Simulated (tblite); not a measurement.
# C6H7N (4-methylpyridine) at GFN1-xTB

What is the electronic atomisation energy of C6H7N (4-methylpyridine) at GFN1-xTB? 

Program for the calculation: tblite 0.8.0.

13 further runs of the same task are left out: 13 set aside as unsound or not needed.

**Experimental background.**

From CRC Handbook of Chemistry and Physics, for the gas at 298.15 K: atomisation enthalpy 6195.86 kJ/mol.

How close the calculation comes is told below.

### Step 1. The molecule

C6H7N has 14 atoms, charge 0, and is taken as a singlet. As SMILES, `Cc1ccncc1`. Geometry: optimised at GFN1-xTB.

Bond lengths: C1–C2 1.502 Å, C2–C3 1.392 Å, C3–C4 1.386 Å, C4–N5 1.329 Å, N5–C6 1.329 Å, C2–C7 1.392 Å, C6–C7 1.386 Å, C1–H8 1.090 Å, C1–H9 1.092 Å, C1–H10 1.090 Å, C3–H11 1.084 Å, C4–H12 1.086 Å, C6–H13 1.086 Å, C7–H14 1.084 Å. Some angles: C1–C2–C3 121.3°, C1–C2–C7 121.3°, C3–C2–C7 117.4°, C2–C3–C4 119.3°, C3–C4–N5 123.0°, C4–N5–C6 118.0°, N5–C6–C7 123.0°, C2–C7–C6 119.3°, C2–C1–H8 110.9°, C2–C1–H9 109.7°.

### Step 2. Vibrational wavenumbers at GFN1-xTB

File molecule.xyz:

```xyz
14
start geometry
C      0.544678    -1.235325     1.489843
C      0.147275    -0.315303     0.370786
C     -0.660461    -0.754296    -0.674007
C     -1.016453     0.135498    -1.675766
N     -0.621886     1.404617    -1.690989
C      0.149178     1.831253    -0.696027
C      0.555646     1.014866     0.348181
H      0.607025    -2.266537     1.141936
H     -0.202338    -1.190242     2.285518
H      1.506528    -0.942693     1.911142
H     -1.007845    -1.780687    -0.709028
H     -1.644858    -0.185268    -2.501808
H      0.456914     2.872355    -0.735215
H      1.186576     1.411763     1.135441
```

File xtb_job.py:

```python
import json
import numpy as np
from tblite.interface import Calculator
from tblite.interface import symbols_to_numbers
from ase.data import atomic_masses

symbols = list(map(str, np.loadtxt("molecule.xyz", skiprows=2, usecols=0, dtype=str, ndmin=1)))
numbers = np.array(symbols_to_numbers(symbols))
positions = np.loadtxt("molecule.xyz", skiprows=2, usecols=(1, 2, 3), ndmin=2) / 0.529177210903

calculator = Calculator("GFN1-xTB", numbers, positions, charge=0, uhf=0)
calculator.set("verbosity", 0)
calculator.set("accuracy", 0.01)
sp = calculator.singlepoint()
h = 0.005  # bohr
n = positions.size
H, D = np.zeros((n, n)), np.zeros((n, 3))
for a in range(n):
    g, d = [], []
    for sign in (1, -1):
        x = positions.ravel().copy()
        x[a] += sign * h
        calculator.update(x.reshape(-1, 3))
        y = calculator.singlepoint()
        g.append(y.get('gradient').ravel())
        d.append(y.get('dipole'))
    H[a], D[a] = (g[0] - g[1]) / (2 * h), (d[0] - d[1]) / (2 * h)
mass = np.repeat(atomic_masses[numbers], 3)
H = (H + H.T) / 2 / np.sqrt(np.outer(mass, mass))
# project out translations and rotations
com = positions - atomic_masses[numbers] @ positions / atomic_masses[numbers].sum()
T = [np.tile(v, len(numbers)) for v in np.eye(3)] + [np.cross(com, v).ravel() for v in np.eye(3)]
U, sv, _ = np.linalg.svd((np.array(T) * np.sqrt(mass)).T)
Q = U[:, (sv > 1e-3 * sv.max()).sum():]
w, V = np.linalg.eigh(Q.T @ H @ Q)
freq = np.sign(w) * np.sqrt(np.abs(w)) * 5140.487
inten = (((Q @ V).T / np.sqrt(mass)) @ D) ** 2
inten = inten.sum(axis=1) * 974.88
print(f"E = {sp.get('energy'):.8f} Eh, max gradient {np.abs(sp.get('gradient')).max():.2e} Eh/bohr")
print("mode   frequency/cm^-1   IR/(km/mol)")
for i, (v, s) in enumerate(zip(freq, inten), 1):
    print(f"{i:4d} {v:14.2f} {s:14.3f}")
zpe = freq[freq > 0].sum() / 2 / 219474.63
print(f"imaginary modes: {(freq < -10).sum()}, zero-point energy {zpe:.6f} Eh = {zpe * 2625.4996:.4f} kJ/mol")
out = {k: np.asarray(sp.get(k)).tolist() for k in ("energy", "gradient", "charges", "dipole", "orbital-energies", "orbital-occupations")}
out.update(symbols=symbols, positions=(positions * 0.529177210903).tolist(), frequencies=freq.tolist(), intensities=inten.tolist(), zpe=zpe)
json.dump(out, open("results.json", "w"))
```

On the command line:

```sh
$ python xtb_job.py
```

Standard output:

```text
E = -19.62823838 Eh, max gradient 1.89e-05 Eh/bohr
mode   frequency/cm^-1   IR/(km/mol)
   1          11.96          0.303
   2         190.03          0.730
   3         325.73          0.018
   4         342.52          0.001
   5         447.92         14.826
   6         494.14          2.055
   7         623.39          1.437
   8         675.47          9.012
   9         762.21          8.807
  10         812.00         14.997
  11         863.56          0.001
  12         897.42          2.304
  13         914.34          0.004
  14         996.78          5.207
  15        1000.08          3.394
  16        1020.45         21.256
  17        1081.87         15.091
  18        1103.87          2.966
  19        1189.66          4.872
  20        1238.98          1.070
  21        1252.66          2.109
  22        1292.64          1.521
  23        1381.86         22.836
  24        1397.60          5.796
  25        1460.27         17.323
  26        1461.80          9.267
  27        1481.82          0.538
  28        1562.36         15.390
  29        1591.82        110.280
  30        3024.32          9.736
  31        3062.99          9.662
  32        3082.21         10.507
  33        3090.14          8.695
  34        3090.94         14.220
  35        3108.45         30.167
  36        3110.18          0.234
imaginary modes: 0, zero-point energy 0.112643 Eh = 295.7434 kJ/mol
```

Run time: 0.56 s. Hardware: 1 thread of Arm Neoverse V2, shared host.

### Step 3. The C atom: the energy at GFN1-xTB

File geom.xyz:

```xyz
1

C      0.000000     0.000000     0.000000
```

File run.py:

```python
"""GFN1-xTB single point"""
import json
import numpy as np
from tblite.interface import Calculator
from tblite.interface import symbols_to_numbers

symbols = list(map(str, np.loadtxt("geom.xyz", skiprows=2, usecols=0, dtype=str, ndmin=1)))
numbers = np.array(symbols_to_numbers(symbols))
positions = np.loadtxt("geom.xyz", skiprows=2, usecols=(1, 2, 3), ndmin=2) / 0.52917721

calculator = Calculator("GFN1-xTB", numbers, positions, charge=0, uhf=2)
calculator.set("accuracy", 0.1)
calculator.add("spin-polarization", 1.0)
wfn = calculator.singlepoint()

print(f"Total energy: {wfn.get('energy'):.8f} Eh")
eps = np.atleast_2d(wfn.get("orbital-energies")) * 27.211386
occ = np.atleast_2d(wfn.get("orbital-occupations"))
filled = occ.sum(axis=0) if eps.shape[0] == 1 else occ[0]
homo = np.nonzero(filled > 0.5)[0].max()
print(f"HOMO {eps[0, homo]:.4f} eV")
if homo + 1 < eps.shape[1]:
    print(f"LUMO {eps[0, homo + 1]:.4f} eV, gap {eps[0, homo + 1] - eps[0, homo]:.4f} eV")
mu = wfn.get("dipole") * 2.541746
print(f"dipole: {np.linalg.norm(mu):.4f} D, components " + " ".join(f"{c:.4f}" for c in mu))
q = wfn.get("charges")
print("Charges:", " ".join(f"{s}{i + 1}={c:+.4f}" for i, (s, c) in enumerate(zip(symbols, q))))
out = {k: np.asarray(wfn.get(k)).tolist() for k in ("energy", "gradient", "charges", "dipole", "orbital-energies", "orbital-occupations")}
out.update(symbols=symbols, positions=(positions * 0.529177210903).tolist())
json.dump(out, open("results.json", "w"))
```

Run the same way, it converges to -1.78467 Eh (log not shown).

### Step 4. The H atom: a single-point energy at GFN1-xTB

Edit run.py of step 3 so:

```diff
@@ -1,2 +1,2 @@
-"""GFN1-xTB single point"""
+# GFN1-xTB single point
 import json
@@ -6,12 +6,16 @@
 
-symbols = list(map(str, np.loadtxt("geom.xyz", skiprows=2, usecols=0, dtype=str, ndmin=1)))
+geometry = """
+H      0.000000     0.000000     0.000000
+"""
+lines = [l.split() for l in geometry.strip().splitlines()]
+symbols = [l[0] for l in lines]
 numbers = np.array(symbols_to_numbers(symbols))
-positions = np.loadtxt("geom.xyz", skiprows=2, usecols=(1, 2, 3), ndmin=2) / 0.52917721
+positions = np.array([l[1:4] for l in lines], float) / 0.52917721
 
-calculator = Calculator("GFN1-xTB", numbers, positions, charge=0, uhf=2)
-calculator.set("accuracy", 0.1)
-calculator.add("spin-polarization", 1.0)
-wfn = calculator.singlepoint()
+calc = Calculator("GFN1-xTB", numbers, positions, charge=0, uhf=1)
+calc.set("accuracy", 0.1)
+calc.add("spin-polarization", 1.0)
+wfn = calc.singlepoint()
 
-print(f"Total energy: {wfn.get('energy'):.8f} Eh")
+print(f"Energy: {wfn.get('energy') * 2625.4996:.8f} kJ/mol")
 eps = np.atleast_2d(wfn.get("orbital-energies")) * 27.211386
```

Run the same way, it converges to -0.43724 Eh (log not shown).

### Step 5. The N atom: the energy at GFN1-xTB

File calc.py:

```python
import json
import numpy as np
from ase import Atoms
from ase.units import Bohr
from tblite.ase import TBLite
from ase.units import Hartree
from ase.units import Debye

system = Atoms(["N"], positions=Bohr * np.array([
    [0.000000, 0.000000, 0.000000],
]))
start = system.get_positions()

system.calc = TBLite(
    method="GFN1-xTB",
    multiplicity=4,
    accuracy=0.1,
    spin_polarization=1.0,
)
print(f"Energy: {system.get_potential_energy() / Hartree:.6f} Eh")
print(f"Dipole: {np.linalg.norm(system.get_dipole_moment()) / Debye:.4f} D")
for a, q in zip(system, system.get_charges()):
    print(f"{a.symbol}{a.index + 1} {q:+.4f}")
json.dump(dict(energy=system.get_potential_energy(), forces=system.get_forces().tolist(), dipole=system.get_dipole_moment().tolist(), charges=system.get_charges().tolist(),
               symbols=system.get_chemical_symbols(), start=start.tolist(), final=system.positions.tolist()), open("results.json", "w"))
```

Run the same way, it converges to -3.00978 Eh (log not shown).

### Step 6. What came out

At GFN1-xTB:

| quantity | value |
| --- | --- |
| molecule: total energy | -19.62824 Eh |
| molecule: dipole moment | 2.75 D |
| molecule: HOMO energy | -11.23 eV |
| molecule: LUMO energy | -7.46 eV |
| molecule: HOMO–LUMO gap | 3.78 eV |
| molecule: largest force on an atom | 0.001 eV/Å |
| molecule: lowest harmonic wavenumber | 12 cm⁻¹ |
| molecule: highest harmonic wavenumber | 3110 cm⁻¹ |
| molecule: zero-point energy | 295.7 kJ/mol |
| C atom: total energy | -1.78467 Eh |
| C atom: dipole moment | 0.00 D |
| C atom: HOMO energy (as the program lists it) | -11.29 eV |
| C atom: largest force on an atom | 0.000 eV/Å |
| H atom: total energy | -0.43724 Eh |
| H atom: dipole moment | 0.00 D |
| H atom: HOMO energy (as the program lists it) | -12.87 eV |
| H atom: largest force on an atom | 0.000 eV/Å |
| N atom: total energy | -3.00978 Eh |
| N atom: dipole moment | 0.00 D |
| N atom: largest force on an atom | 0.000 eV/Å |
| electronic atomisation energy | 77.545 eV |

What this shows: Taking the molecule apart into free atoms costs 77.55 eV (1788 kcal/mol), before zero-point energy and without spin-orbit coupling. With the thermal term of GFN2-xTB and the atoms' spin-orbit lowering this is an atomisation enthalpy of 7253 kJ/mol at 298 K; the measured one is 6196 kJ/mol (CRC Handbook of Chemistry and Physics), an error of +1057 kJ/mol. Tight-binding and semi-empirical models aren't fitted to free atoms, so this value can be far from the true one. All 36 modes (molecule) are real, though the softest (12 cm⁻¹) is within numerical noise. Mulliken charges (molecule) run from -0.33 on N5 to +0.14 on C6.
